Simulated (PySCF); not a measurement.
# CdSi (triplet) with other numerical set-ups

Aim: see how much the energy and properties of CdSi (triplet) depend on the numerical set-up.

The runs use PySCF 2.14.0; each script names its method and basis.

4 further runs of the same task are left out: 1 for a known fault of the program, 3 that didn't finish.

## Step 1: The system as given

CdSi (triplet): 2 atoms, charge 0, spin multiplicity 3.

Bond lengths: Cd1–Si2 2.515 Å.

## Step 2: Base script

The input, input.py:

```python
from pyscf import gto, dft

mol = gto.M(
    atom='Cd 0 0 0; Si 0 0 2.515',
    basis='def2-svpd',
    ecp={'Cd': 'def2-svpd'},
    charge=0,
    spin=2,
    verbose=4,
)
mf = dft.UKS(mol, xc='r2scan')
mf.kernel()
mf.dip_moment()
print('orbital energies (hartree):', [e[max(0, n-3):n+3].round(4) for e, n in zip(mf.mo_energy, mol.nelec)])
```

Started as:

```console
$ OMP_NUM_THREADS=1 python input.py
```

Its log is not repeated here.

In short: E(SCF) = -457.074662 Eh, 13 cycles, ⟨S²⟩ = 2.018, μ = 2.50 D.

The bond length is a typed value, not an optimised one. The triplet is typed in the script; nothing here shows that it is the ground state.

## Step 3: Integration grid 2

Run 1 changes integration grid: default → 2.

Changes to input.py since step 2:

```diff
@@ -11,2 +11,3 @@
 mf = dft.UKS(mol, xc='r2scan')
+mf.grids.level = 2
 mf.kernel()
```

Started as:

```console
$ OMP_NUM_THREADS=1 python input.py
```

The log of the run:

```text
PySCF version 2.14.0

[INPUT] verbose = 4
[INPUT] num. atoms = 2
[INPUT] num. electrons = 34
[INPUT] charge = 0
[INPUT] spin (= nelec alpha-beta = 2S) = 2
[INPUT] symmetry False subgroup None
[INPUT] Mole.unit = angstrom
[INPUT] Symbol           X                Y                Z      unit          X                Y                Z       unit  Magmom
[INPUT]  1 Cd     0.000000000000   0.000000000000   0.000000000000 AA    0.000000000000   0.000000000000   0.000000000000 Bohr   0.0
[INPUT]  2 Si     0.000000000000   0.000000000000   2.515000000000 AA    0.000000000000   0.000000000000   4.752661203281 Bohr   0.0

nuclear repulsion = 58.9143614543141
number of shells = 22
number of NR pGTOs = 102
number of NR cGTOs = 58
basis = def2-svpd
ecp = {'Cd': 'def2-svpd'}

******** <class 'pyscf.dft.uks.UKS'> ********
method = UKS
initial guess = minao
damping factor = 0
level_shift factor = 0
DIIS = <class 'pyscf.scf.diis.CDIIS'>
diis_start_cycle = 1
diis_space = 8
diis_damp = 0
SCF conv_tol = 1e-09
SCF conv_tol_grad = None
SCF max_cycles = 50
direct_scf = True
direct_scf_tol = 1e-13
number electrons alpha = 18  beta = 16
XC library pyscf.dft.libxc version 7.0.0
    S. Lehtola, C. Steigemann, M. J.T. Oliveira, and M. A.L. Marques.,  SoftwareX 7, 1–5 (2018)
XC functionals = r2scan
    J. W. Furness, A. D. Kaplan, J. Ning, J. P. Perdew, and J. Sun.,  J. Phys. Chem. Lett. 11, 8208-8215 (2020)
    J. W. Furness, A. D. Kaplan, J. Ning, J. P. Perdew, and J. Sun.,  J. Phys. Chem. Lett. 11, 9248-9248 (2020)
    J. W. Furness, A. D. Kaplan, J. Ning, J. P. Perdew, and J. Sun.,  J. Phys. Chem. Lett. 11, 8208-8215 (2020)
    J. W. Furness, A. D. Kaplan, J. Ning, J. P. Perdew, and J. Sun.,  J. Phys. Chem. Lett. 11, 9248-9248 (2020)
radial grids:
    Treutler-Ahlrichs [JCP 102, 346 (1995); DOI:10.1063/1.469408] (M4) radial grids

becke partition: Becke, JCP 88, 2547 (1988); DOI:10.1063/1.454033
pruning grids: <function nwchem_prune>
grids dens level: 2
symmetrized grids: False
atomic radii adjust function: <function treutler_atomic_radii_adjust>
small_rho_cutoff = 0
Set gradient conv threshold to 3.16228e-05
tot grids = 26336
init E= -443.061996346359
[... the frontier-level lines of each cycle are left out ...]

cycle= 1 E= -454.728383778688  delta_E= -11.7  |g|=  1.7  |ddm|= 4.08
cycle= 2 E= -412.736273467033  delta_E=   42  |g|=  4.7  |ddm|= 23.3
cycle= 3 E= -456.953879550743  delta_E= -44.2  |g|= 0.418  |ddm|= 22.9
cycle= 4 E= -457.032897926399  delta_E= -0.079  |g|= 0.214  |ddm|= 0.802
cycle= 5 E= -457.052221997737  delta_E= -0.0193  |g|= 0.172  |ddm|= 0.604
cycle= 6 E= -457.073853543994  delta_E= -0.0216  |g|= 0.0191  |ddm|= 0.309
cycle= 7 E= -457.074225139332  delta_E= -0.000372  |g|= 0.00733  |ddm|= 0.0548
cycle= 8 E= -457.074285589078  delta_E= -6.04e-05  |g|= 0.004  |ddm|= 0.0264
cycle= 9 E= -457.074312586073  delta_E= -2.7e-05  |g|= 0.000875  |ddm|= 0.0127
cycle= 10 E= -457.074318523699  delta_E= -5.94e-06  |g|= 0.000511  |ddm|= 0.00795
cycle= 11 E= -457.074322409425  delta_E= -3.89e-06  |g|= 0.000163  |ddm|= 0.0105
cycle= 12 E= -457.074322579747  delta_E= -1.7e-07  |g|= 1.78e-05  |ddm|= 0.0024
cycle= 13 E= -457.074322580083  delta_E= -3.36e-10  |g|= 3.45e-06  |ddm|= 0.000105
Extra cycle  E= -457.074322580074  delta_E= 8.41e-12  |g|= 5.61e-06  |ddm|= 2.36e-05
converged SCF energy = -457.074322580074  <S^2> = 2.0178544  2S+1 = 3.0118794
Dipole moment(X, Y, Z, Debye):  0.00000,  0.00000, -2.49451
orbital energies (hartree): [array([-0.2465, -0.1706, -0.1706, -0.126 , -0.0324, -0.0324]), array([-0.4817, -0.3587, -0.2319, -0.1168, -0.09  , -0.09  ])]
```

Wall time 2.9 s (1 thread of Intel Xeon 6975P-C, shared host).

This run: E(SCF) = -457.074323 Eh (+0.0092 eV from the base), 13 cycles, ⟨S²⟩ = 2.018, μ = 2.49 D.

## Step 4: Crenbl

Run 2 changes basis set: def2-svpd → crenbl. The core potential changes with it: totals don't compare.

Changes to input.py since step 2:

```diff
@@ -4,4 +4,4 @@
     atom='Cd 0 0 0; Si 0 0 2.515',
-    basis='def2-svpd',
-    ecp={'Cd': 'def2-svpd'},
+    basis='crenbl',
+    ecp={'Cd': 'crenbl', 'Si': 'crenbl'},
     charge=0,
```

Started as:

```console
$ OMP_NUM_THREADS=1 python input.py
```

The log of the run:

```text
[... 4 set-up lines left out, the same as in an earlier log ...]
[INPUT] num. electrons = 24
[... 8 set-up lines left out, the same as in an earlier log ...]
nuclear repulsion = 16.8326747012326
[... 1 set-up line left out, the same as in an earlier log ...]
number of NR pGTOs = 56
number of NR cGTOs = 56
basis = crenbl
ecp = {'Cd': 'crenbl', 'Si': 'crenbl'}
[... 15 set-up lines left out, the same as in an earlier log ...]
number electrons alpha = 13  beta = 11
[... 12 set-up lines left out, the same as in an earlier log ...]
grids dens level: 3
[... 4 set-up lines left out, the same as in an earlier log ...]
tot grids = 41576
init E= -136.053968745837
[... the frontier-level lines of each cycle are left out ...]

cycle= 1 E= -168.605639496641  delta_E= -32.6  |g|= 2.72  |ddm|= 6.11

cycle= 2 E= -136.870249266951  delta_E= 31.7  |g|= 5.22  |ddm|= 9.92
cycle= 3 E= -167.862337924978  delta_E=  -31  |g|= 2.03  |ddm|= 10.2

cycle= 4 E= -170.256758876999  delta_E= -2.39  |g|= 0.779  |ddm|=  4.4
cycle= 5 E= -169.127657267192  delta_E= 1.13  |g|= 0.888  |ddm|= 2.73
cycle= 6 E= -170.62886828555  delta_E= -1.5  |g|= 0.177  |ddm|= 2.01
cycle= 7 E= -170.640275988208  delta_E= -0.0114  |g|= 0.0472  |ddm|= 0.351
cycle= 8 E= -170.643027548358  delta_E= -0.00275  |g|= 0.0121  |ddm|= 0.119
cycle= 9 E= -170.643181080155  delta_E= -0.000154  |g|= 0.00464  |ddm|= 0.0444
cycle= 10 E= -170.643227724519  delta_E= -4.66e-05  |g|= 0.0021  |ddm|= 0.0209
cycle= 11 E= -170.643258871103  delta_E= -3.11e-05  |g|= 0.00106  |ddm|= 0.023
cycle= 12 E= -170.643271830149  delta_E= -1.3e-05  |g|= 0.000293  |ddm|= 0.022
cycle= 13 E= -170.643272395582  delta_E= -5.65e-07  |g|= 9.49e-05  |ddm|= 0.00501
cycle= 14 E= -170.643272410622  delta_E= -1.5e-08  |g|= 4.22e-06  |ddm|= 0.000384
cycle= 15 E= -170.643272410684  delta_E= -6.24e-11  |g|= 1.68e-06  |ddm|= 4.4e-05
Extra cycle  E= -170.643272410685  delta_E= -9.09e-13  |g|= 2.15e-06  |ddm|= 5.65e-06
converged SCF energy = -170.643272410685  <S^2> = 2.0412481  2S+1 = 3.0273738
Dipole moment(X, Y, Z, Debye): -0.00000, -0.00000, -2.49834
orbital energies (hartree): [array([-0.2499, -0.171 , -0.171 , -0.1274, -0.0332, -0.0332]), array([-0.4796, -0.3687, -0.2321, -0.113 , -0.0916, -0.0916])]
```

It took 4.3 s on 1 thread of Intel Xeon 6975P-C, shared host.

Outcome: E(SCF) = -170.643272 Eh, 15 cycles, ⟨S²⟩ = 2.041, μ = 2.50 D.

## Step 5: Density fitting auto

Run 3 changes density fitting: none → auto.

Changes to input.py since step 2:

```diff
@@ -11,2 +11,3 @@
 mf = dft.UKS(mol, xc='r2scan')
+mf = mf.density_fit()
 mf.kernel()
```

Started as:

```console
$ OMP_NUM_THREADS=1 python input.py
```

The log of the run:

```text
[... 20 set-up lines left out, the same as in an earlier log ...]
******** <class 'pyscf.df.df_jk.DFUKS'> ********
method = DFUKS
[... 10 set-up lines left out, the same as in an earlier log ...]
direct_scf = False
[... 19 set-up lines left out, the same as in an earlier log ...]
init E= -443.061821727847
[... the frontier-level lines of each cycle are left out ...]

cycle= 1 E= -454.730161275882  delta_E= -11.7  |g|=  1.7  |ddm|= 4.08
cycle= 2 E= -412.738090657476  delta_E=   42  |g|=  4.7  |ddm|= 23.3
cycle= 3 E= -456.955221262478  delta_E= -44.2  |g|= 0.417  |ddm|= 22.9
cycle= 4 E= -457.032310887304  delta_E= -0.0771  |g|= 0.216  |ddm|=  0.8
cycle= 5 E= -457.053015475284  delta_E= -0.0207  |g|= 0.17  |ddm|= 0.606
cycle= 6 E= -457.074319476797  delta_E= -0.0213  |g|= 0.0189  |ddm|= 0.306
cycle= 7 E= -457.074683364583  delta_E= -0.000364  |g|= 0.00731  |ddm|= 0.0543
cycle= 8 E= -457.074742597323  delta_E= -5.92e-05  |g|= 0.00401  |ddm|= 0.0263
cycle= 9 E= -457.074769793023  delta_E= -2.72e-05  |g|= 0.000878  |ddm|= 0.0127
cycle= 10 E= -457.074775764172  delta_E= -5.97e-06  |g|= 0.000512  |ddm|= 0.00795
cycle= 11 E= -457.074779703992  delta_E= -3.94e-06  |g|= 0.000174  |ddm|= 0.0105
cycle= 12 E= -457.074779883665  delta_E= -1.8e-07  |g|= 1.39e-05  |ddm|= 0.00246
cycle= 13 E= -457.074779883917  delta_E= -2.52e-10  |g|= 4.59e-06  |ddm|= 9.8e-05
Extra cycle  E= -457.074779883853  delta_E= 6.37e-11  |g|= 1.03e-05  |ddm|= 3.2e-05
converged SCF energy = -457.074779883853  <S^2> = 2.0178926  2S+1 = 3.0119048
Dipole moment(X, Y, Z, Debye): -0.00000,  0.00000, -2.49535
orbital energies (hartree): [array([-0.2465, -0.1706, -0.1706, -0.126 , -0.0325, -0.0325]), array([-0.4817, -0.3586, -0.2319, -0.1168, -0.0899, -0.0899])]
```

It took 4.6 s on 1 thread of Intel Xeon 6975P-C, shared host.

This run: E(SCF) = -457.074780 Eh (-0.0032 eV from the base), 13 cycles, ⟨S²⟩ = 2.018, μ = 2.50 D.

## Step 6: Cartesian functions on

Run 4 changes Cartesian functions: off → on.

Changes to input.py since step 2:

```diff
@@ -8,2 +8,3 @@
     spin=2,
+    cart=True,
     verbose=4,
```

Started as:

```console
$ OMP_NUM_THREADS=1 python input.py
```

The log of the run:

```text
[... 9 set-up lines left out, the same as in an earlier log ...]
[INPUT] Cartesian GTO integrals (6d 10f)
[... 6 set-up lines left out, the same as in an earlier log ...]
number of NR pGTOs = 112
number of NR cGTOs = 65
[... 36 set-up lines left out, the same as in an earlier log ...]
init E= -442.216656107935
[... the frontier-level lines of each cycle are left out ...]

cycle= 1 E= -454.523826706083  delta_E= -12.3  |g|= 2.05  |ddm|= 41.6
cycle= 2 E= -412.452237641059  delta_E= 42.1  |g|= 5.17  |ddm|= 71.3
cycle= 3 E= -455.938041304493  delta_E= -43.5  |g|= 1.09  |ddm|= 71.1

cycle= 4 E= -453.397670970113  delta_E= 2.54  |g|= 1.92  |ddm|= 4.59
cycle= 5 E= -456.732839291975  delta_E= -3.34  |g|= 0.553  |ddm|= 1.92
cycle= 6 E= -457.065766684267  delta_E= -0.333  |g|= 0.158  |ddm|= 1.16
cycle= 7 E= -457.075775006834  delta_E= -0.01  |g|= 0.0828  |ddm|= 0.265
cycle= 8 E= -457.079384075745  delta_E= -0.00361  |g|= 0.0432  |ddm|= 0.0826
cycle= 9 E= -457.081667070561  delta_E= -0.00228  |g|= 0.00723  |ddm|= 0.108
cycle= 10 E= -457.0817023385  delta_E= -3.53e-05  |g|= 0.00372  |ddm|= 0.0248
cycle= 11 E= -457.08171587348  delta_E= -1.35e-05  |g|= 0.000785  |ddm|= 0.00821
cycle= 12 E= -457.081720367082  delta_E= -4.49e-06  |g|= 0.000522  |ddm|= 0.00684
cycle= 13 E= -457.081723417017  delta_E= -3.05e-06  |g|= 0.000183  |ddm|= 0.009
cycle= 14 E= -457.081723686734  delta_E= -2.7e-07  |g|= 5.31e-05  |ddm|= 0.00303
cycle= 15 E= -457.08172369424  delta_E= -7.51e-09  |g|= 1.17e-05  |ddm|= 0.000552
cycle= 16 E= -457.081723694407  delta_E= -1.67e-10  |g|= 1.31e-06  |ddm|= 5.74e-05
Extra cycle  E= -457.081723694408  delta_E= -1.14e-12  |g|= 1.17e-06  |ddm|= 8.44e-06
converged SCF energy = -457.081723694408  <S^2> = 2.0183719  2S+1 = 3.012223
Dipole moment(X, Y, Z, Debye):  0.00000, -0.00000, -2.47624
orbital energies (hartree): [array([-0.2467, -0.1706, -0.1706, -0.1262, -0.0325, -0.0325]), array([-0.4804, -0.3589, -0.232 , -0.1169, -0.0898, -0.0898])]
```

It took 5.2 s on 1 thread of Intel Xeon 6975P-C, shared host.

Result: E(SCF) = -457.081724 Eh (-0.1921 eV from the base), ⟨S²⟩ = 2.018, μ = 2.48 D.

## Step 7: Integration grid (20, 50)

Run 5 changes integration grid: default → (20, 50).

Changes to input.py since step 2:

```diff
@@ -11,2 +11,3 @@
 mf = dft.UKS(mol, xc='r2scan')
+mf.grids.atom_grid = (20, 50)
 mf.kernel()
```

Started as:

```console
$ OMP_NUM_THREADS=1 python input.py
```

The log of the run:

```text
[... 50 set-up lines left out, the same as in an earlier log ...]
User specified grid scheme (20, 50)
[... 2 set-up lines left out, the same as in an earlier log ...]
tot grids = 2480
init E= -443.035681357485
[... the frontier-level lines of each cycle are left out ...]

cycle= 1 E= -454.697657629241  delta_E= -11.7  |g|= 1.71  |ddm|=  4.1
cycle= 2 E= -412.692142154988  delta_E=   42  |g|=  4.7  |ddm|= 22.9
cycle= 3 E= -456.92647739356  delta_E= -44.2  |g|= 0.432  |ddm|= 22.5
cycle= 4 E= -457.023379722773  delta_E= -0.0969  |g|= 0.196  |ddm|= 0.837
cycle= 5 E= -457.033059115732  delta_E= -0.00968  |g|= 0.181  |ddm|= 0.584
cycle= 6 E= -457.056609417385  delta_E= -0.0236  |g|= 0.0208  |ddm|= 0.322
cycle= 7 E= -457.05706891354  delta_E= -0.000459  |g|= 0.00815  |ddm|= 0.0604
cycle= 8 E= -457.057158011309  delta_E= -8.91e-05  |g|= 0.00405  |ddm|= 0.0303
cycle= 9 E= -457.05718757477  delta_E= -2.96e-05  |g|= 0.000932  |ddm|= 0.0138
cycle= 10 E= -457.057194923418  delta_E= -7.35e-06  |g|= 0.000556  |ddm|= 0.00913
cycle= 11 E= -457.057199089484  delta_E= -4.17e-06  |g|= 0.000121  |ddm|= 0.0112
cycle= 12 E= -457.057199177275  delta_E= -8.78e-08  |g|= 2.71e-05  |ddm|= 0.00165
cycle= 13 E= -457.057199177969  delta_E= -6.95e-10  |g|= 4.62e-06  |ddm|= 0.000128
Extra cycle  E= -457.05719917796  delta_E= 9.55e-12  |g|= 6.39e-06  |ddm|= 2.62e-05
converged SCF energy = -457.05719917796  <S^2> = 2.0194761  2S+1 = 3.0129561
Dipole moment(X, Y, Z, Debye):  0.00000,  0.00000, -2.48972
orbital energies (hartree): [array([-0.2472, -0.1702, -0.1702, -0.1263, -0.033 , -0.033 ]), array([-0.4805, -0.3597, -0.2323, -0.1163, -0.0908, -0.0908])]
```

Run time: 0.76 s. Hardware: 1 thread of Intel Xeon 6975P-C, shared host.

The integration grid ((20, 50)) was meant as a poor choice, so the numbers below may not describe CdSi (triplet) as the base run means it. This run: E(SCF) = -457.057199 Eh (+0.4752 eV from the base), 13 cycles, ⟨S²⟩ = 2.019, μ = 2.49 D.

## Step 8: Comparison

| run | E(SCF) (hartree) | from base (eV) | cycles | gap, α spin (eV) | SCF dipole (D) | functions |
| --- | --- | --- | --- | --- | --- | --- |
| base | -457.074662 | 0 | 13 | 1.21 | 2.50 | 58 |
| integration grid 2 | -457.074323 | +0.0092 | 13 | 1.21 | 2.49 | 58 |
| crenbl | -170.643272 | not comparable | 15 | 1.19 | 2.50 | 56 |
| density fitting auto | -457.074780 | -0.0032 | 13 | 1.21 | 2.50 | 58 |
| Cartesian functions on | -457.081724 | -0.1921 | 16 | 1.21 | 2.48 | 65 |
| integration grid (20, 50) (poor choice) | -457.057199 | +0.4752 | 13 | 1.19 | 2.49 | 58 |

Wall time on 1 thread of Intel Xeon 6975P-C, shared host, start-up included: base 4.5 s; integration grid 2 2.9 s; crenbl 4.3 s; density fitting auto 4.6 s; Cartesian functions on 5.2 s; integration grid (20, 50) (poor choice) 0.76 s.

In words: Of the runs whose energies can be compared, “integration grid (20, 50)” moves the SCF energy most (+0.475 eV). Rows marked «poor choice» come from settings spoiled on purpose.
